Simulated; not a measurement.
# CaVO3 and its Ca-free host: average intercalation voltage from a Python script

What average voltage does CaVO3 give? The task is an average intercalation voltage, for CaVO3 and its Ca-free host.

Computed with the Python package of the program. The levels of theory stand in the script.

## (1) The structure

CaVO3 Pm-3m: It takes space group Pm-3m (No. 221, cubic). Conventional cell: a = 3.830 Å, b = 3.830 Å, c = 3.830 Å, α = 90.00°, β = 90.00°, γ = 90.00°. Ca (site symmetry m-3m) has 12 O at 2.71 Å as nearest neighbours. V (site symmetry m-3m) is surrounded by 6 O at 1.92 Å. O (site symmetry 4/mmm) is surrounded by 2 V at 1.92 Å and 4 Ca at 2.71 Å.

Ca Fm-3m: Symmetry: Fm-3m, No. 225, cubic system. Conventional cell: a = 5.588 Å, b = 5.588 Å, c = 5.588 Å, α = 90.00°, β = 90.00°, γ = 90.00°. Ca (site symmetry m-3m) is surrounded by 12 Ca at 3.95 Å.

VO3 Pm-3m: The structure is cubic, space group Pm-3m (No. 221). The conventional cell has a = 3.830 Å, b = 3.830 Å, c = 3.830 Å, α = 90.00°, β = 90.00°, γ = 90.00°. V (site symmetry m-3m) is surrounded by 6 O at 1.92 Å. O (site symmetry 4/mmm) is surrounded by 2 V at 1.92 Å.

No structure file is read: the coordinates are typed or built in the script.

## (2) The code

Contents of run_voltage.py:

```python
# -*- coding: utf-8 -*-
"""Average voltage of VO3 against Ca metal, after relaxing cells and atoms."""

from collections import Counter
import warnings

import dft as az
import numpy as np

PHASES = {
    "CaVO3": (
        [(3.83041, 0.0, 0.0), (0.0, 3.83041, 0.0), (0.0, 0.0, 3.83041)],
        [
            ("Ca", (0.0, 0.0, 0.0)),
            ("V", (0.5, 0.5, 0.5)),
            ("O", (0.5, 0.5, 0.0)),
            ("O", (0.5, 0.0, 0.5)),
            ("O", (0.0, 0.5, 0.5)),
        ],
    ),
    "Ca": (
        [(0.0, 2.7942, 2.7942), (2.7942, 0.0, 2.7942), (2.7942, 2.7942, 0.0)],
        [
            ("Ca", (0.0, 0.0, 0.0)),
        ],
    ),
}
MOMENTS = {"V": 1.5}  # parallel starting moments in muB


def build(vectors, sites):
    crystal = az.Crystal(lattice=az.Lattice.of(vectors))
    for symbol, position in sites:
        crystal = crystal.atom(symbol, position)
    return crystal

POLARISED = {"VO3", "CaVO3"}

ELEMENTS = {"Ca"}


def solve(name, crystal):
    calc = (
        crystal.calculation()
        .functional("PBEsol")
        .basis(460)
        .kpoints(spacing=0.33)
        .occupations("fermi_dirac", width=0.1)
        .band_table()
    )
    if "V" in crystal.species() and name not in ELEMENTS:
        calc = calc.hubbard("V", "d", u_eff=4.0)
    if name in POLARISED:
        calc = calc.spin("collinear")
    calc = calc.relax(force_tolerance=0.03, max_steps=40, cell=True)
    return calc.run(threads=1, backend="cpu")


def counts(outcome):
    return Counter(site.symbol for site in outcome.lattice.sites)


def gap_ev(outcome):
    # nan where the run reports no band edges: a metal, overlapping bands, or a gap that is small against the smearing
    edges = outcome.report.get("band_edges_ev")
    return edges[1] - edges[0] if edges else float("nan")


def main():
    warnings.simplefilter("ignore", az.DeckWarning)

    phases = {name: build(*cell) for name, cell in PHASES.items()}
    for name in ["CaVO3"]:
        phases[name] = phases[name].moments({e: m for e, m in MOMENTS.items() if e in phases[name].species()})
    # the host keeps the framework and loses every mobile ion
    host = phases["CaVO3"].resolved()
    for site in phases["CaVO3"].resolved().sites:
        if site.symbol == "Ca":
            host = host.vacancy("Ca", at=site.position)
    phases["VO3"] = host.resolved()

    done = {}
    for name, crystal in phases.items():
        done[name] = solve(name, crystal)
        print(f"{name}: {done[name].report['energy_sigma0_ev']:.4f} eV, {len(done[name].lattice.sites)} atoms")

    full, empty, metal = done["CaVO3"], done["VO3"], done["Ca"]
    n = counts(full)["Ca"]
    reaction = full.report["energy_sigma0_ev"] - empty.report["energy_sigma0_ev"] - n * metal.report["energy_sigma0_ev"] / len(metal.lattice.sites)
    voltage = -reaction / (2 * n)
    v_full, v_empty = (abs(np.linalg.det(o.lattice.cell_ang)) for o in (full, empty))
    print(f"average voltage {voltage:.3f} V for {n} Ca per cell")
    print(f"cell volume {v_empty:.2f} -> {v_full:.2f} A^3 on insertion ({100 * (v_full / v_empty - 1):+.1f} %)")
    print("gaps on the mesh (eV): full", round(gap_ev(full), 2), "empty", round(gap_ev(empty), 2))
    for o in (full, empty):
        print([f"{s.symbol}{m:+.2f}" for s, m in zip(o.lattice.sites, o.report["site_moments_mub"]) if abs(m) > 0.05])


if __name__ == "__main__":
    main()
```

## (3) The calls as engine input

The package turns the script's settings into the engine's input (first run):

```yaml
crystal:
  lattice:
    - [3.83041, 0.0, 0.0]
    - [0.0, 3.83041, 0.0]
    - [0.0, 0.0, 3.83041]
  atoms:
    - { symbol: Ca, position: [0.0, 0.0, 0.0] }
    - { symbol: V, position: [0.5, 0.5, 0.5] }
    - { symbol: O, position: [0.5, 0.5, 0.0] }
    - { symbol: O, position: [0.5, 0.0, 0.5] }
    - { symbol: O, position: [0.0, 0.5, 0.5] }
basis:
  ecutwfc: 460.0
kpoints:
  mp_grid:
    kspacing: 0.33
hamiltonian:
  xc: pbesol
  hubbard:
    - { species: V, l: d, u_eff: 4.0 }
magnetization:
  spin_polarized: true
  per_species:
    V: 1.5
scf:
  occupations:
    method: fermi_dirac
    width: 0.1
relax:
  f_tol: 0.03
  max_steps: 40
  cell: {}
output:
  eigenvalues: true
```

## (4) Running it

Started as:

```console
$ python run_voltage.py
```

The program printed:

```text
RunWarning: this relaxation goes on in a lower state, found at its end (end_state_compared): <dir> holds labels of the higher one, and is kept as <dir>
CaVO3: -6363.9005 eV, 5 atoms
Ca: -1793.7133 eV, 1 atoms
RunWarning: the starting moments were not kept: the SCF closed with an absolute magnetisation of 2.1e-6 μB, where they sum to 1.5 μB in size (1 site). That is at most 0.1 of that sum. Measured as dr2_m measures the in/out step, that magnetisation stands [...]
VO3: -4562.6224 eV, 4 atoms
average voltage 3.782 V for 1 Ca per cell
cell volume 49.02 -> 54.53 A^3 on insertion (+11.3 %)
gaps on the mesh (eV): full nan empty nan
['V+0.82']
[]
```

(Warnings from the package without file and line, shortened, repeats left out.)

It took 4.6 min on 1 thread of Arm Neoverse V2, shared host; peak memory 0.74 GiB.

## (5) Inputs of later runs

The engine's inputs for the other runs:

Run 2, against run 1:

```diff
@@ -3,3 +3,3 @@
-    - [3.83041, 0.0, 0.0]
-    - [0.0, 3.83041, 0.0]
-    - [0.0, 0.0, 3.83041]
+    - [0.0, 2.7942, 2.7942]
+    - [2.7942, 0.0, 2.7942]
+    - [2.7942, 2.7942, 0.0]
@@ -8,4 +7,0 @@
-    - { symbol: V, position: [0.5, 0.5, 0.5] }
-    - { symbol: O, position: [0.5, 0.5, 0.0] }
-    - { symbol: O, position: [0.5, 0.0, 0.5] }
-    - { symbol: O, position: [0.0, 0.5, 0.5] }
@@ -19,6 +14,0 @@
-  hubbard:
-    - { species: V, l: d, u_eff: 4.0 }
-magnetization:
-  spin_polarized: true
-  per_species:
-    V: 1.5
```

Run 3, against run 1:

```diff
@@ -7 +6,0 @@
-    - { symbol: Ca, position: [0.0, 0.0, 0.0] }
```

## (6) Run by run

One row for each of the 3 runs:

```csv
run,system,space group at the end,hamiltonian.hubbard,spin polarised,energy (eV/atom),final volume (Å³/atom),pressure (GPa),moment (μB/cell),SCF cycles in all,CPU time (s)
1,CaVO3 (5 atoms),R-3m,a list of 1,yes,-1272.7801,10.91,0.01,1.00,140,240
2,Ca (1 atom),Fm-3m,not set,not set,-1793.7133,40.59,0.00,0.00,21,2.5
3,VO3 (4 atoms),Pm-3m,a list of 1,yes,-1140.6556,12.25,0.00,0.00,139,31
```

Energies are extrapolated to zero smearing width, as in the script. Totals carry meaning only in balanced differences at one level of theory.

## (7) Path of the relaxation of run 1

Step by step:

```
step  energy from step 1 (eV/cell)  largest force component (eV/Å)  pressure (GPa)  volume (Å³)
   1                        0.0000                          0.0000           -7.05        56.20
   2                       -0.0476                          0.0000           -1.94        54.57
   3                       -0.0514                          0.0000            0.14        53.98
   4                       -0.0514                          0.0000            0.00        54.01
   5                       -0.0502                          0.0000           -0.06        54.01
   6                       -0.0502                          0.0000            0.00        54.00
   7                       -0.0502                          0.0000            0.00        54.00
   8                       -0.0993                          0.0000            1.92        54.00
   9                       -0.1120                          0.0000            0.58        54.37
  10                       -0.1123                          0.0000            0.09        54.51
  11                       -0.1123                          0.0000            0.00        54.53
  12                       -0.1128                          0.0000            0.01        54.53
  12                       -0.1128                          0.0000            0.01        54.53
```

Step 1 is the start. 

|  | before | after | change |
| --- | --- | --- | --- |
| a (Å) | 3.830 | 3.793 | -1.0 % |
| b (Å) | 3.830 | 3.793 | -1.0 % |
| c (Å) | 3.830 | 3.793 | -1.0 % |
| α (°) | 90.00 | 89.18 | -0.9 % |
| β (°) | 90.00 | 89.18 | -0.9 % |
| γ (°) | 90.00 | 90.82 | +0.9 % |
| volume (Å³/atom) | 11.24 | 10.91 | -3.0 % |
| shortest distance (Å) | 1.915 | 1.896 | -1.0 % |
| space group (0.01 Å) | Pm-3m | R-3m | changed |

## (8) Path of the relaxation of run 3

Step by step:

| step | E - E(step 1) (eV/cell) | largest force component (eV/Å) | pressure (GPa) | volume (Å³) |
| --- | --- | --- | --- | --- |
| 1 | 0.0000 | 0.0000 | -15.41 | 56.20 |
| 2 | -0.2980 | 0.0000 | -8.59 | 52.35 |
| 3 | -0.4118 | 0.0000 | 3.52 | 48.20 |
| 4 | -0.4197 | 0.0000 | -0.68 | 49.22 |
| 5 | -0.4202 | 0.0000 | 0.05 | 49.03 |
| 6 | -0.4179 | 0.0000 | -0.07 | 49.03 |
| 7 | -0.4180 | 0.0000 | 0.00 | 49.02 |
| 8 | -0.4180 | 0.0000 | 0.00 | 49.02 |
| 8 | -0.4180 | 0.0000 | 0.00 | 49.02 |

Step 1 is the start. Steps 6, 8, 8 each repeat the geometry before them on a plane-wave basis chosen anew, so the energy can jump there without any move.

|  | before | after | change |
| --- | --- | --- | --- |
| a (Å) | 3.830 | 3.660 | -4.5 % |
| b (Å) | 3.830 | 3.660 | -4.5 % |
| c (Å) | 3.830 | 3.660 | -4.5 % |
| volume (Å³/atom) | 14.05 | 12.25 | -12.8 % |
| shortest distance (Å) | 1.915 | 1.830 | -4.5 % |
| space group (0.01 Å) | Pm-3m | Pm-3m | same |

The run keeps the 48 symmetry operations of the start, so it could not have lowered the symmetry.

## (9) Outcome

| quantity | value |
| --- | --- |
| average voltage | 3.782 V |
| runs compared | 3 |

What this shows: The voltage is an average between the two end compositions, without entropy or volume terms. The average voltage against Ca metal is 3.782 V for 1 Ca a cell, and insertion changes the volume by +11.3 %. In run 1, over 7 moves the cell shrank by 3.0 % in volume, and within 0.02 Å the space group became R-3m. In run 3, over 5 moves the cell shrank by 12.8 % in volume, and the space group stayed Pm-3m. Notes:
- A total without «per atom» is that of the cell as typed.
- The SCF left the order of moments it started from; the moments printed are the state reached.
- For the metals among these cells the mesh is coarse, so their volumes and pressures are rough.
- The emptied host keeps the framework's symmetry and may not be a stable phase; the voltage is an average over full removal at zero temperature. Magnetic phases start from parallel moments and may not end in their lowest magnetic state. Mesh, spin state and self-interaction can shift such a voltage by tenths of a volt.
- The script silences the program's warnings, which a real study should read. The starting moments were not kept in at least one run, so it stands on a weaker or other magnetic state than the one typed.
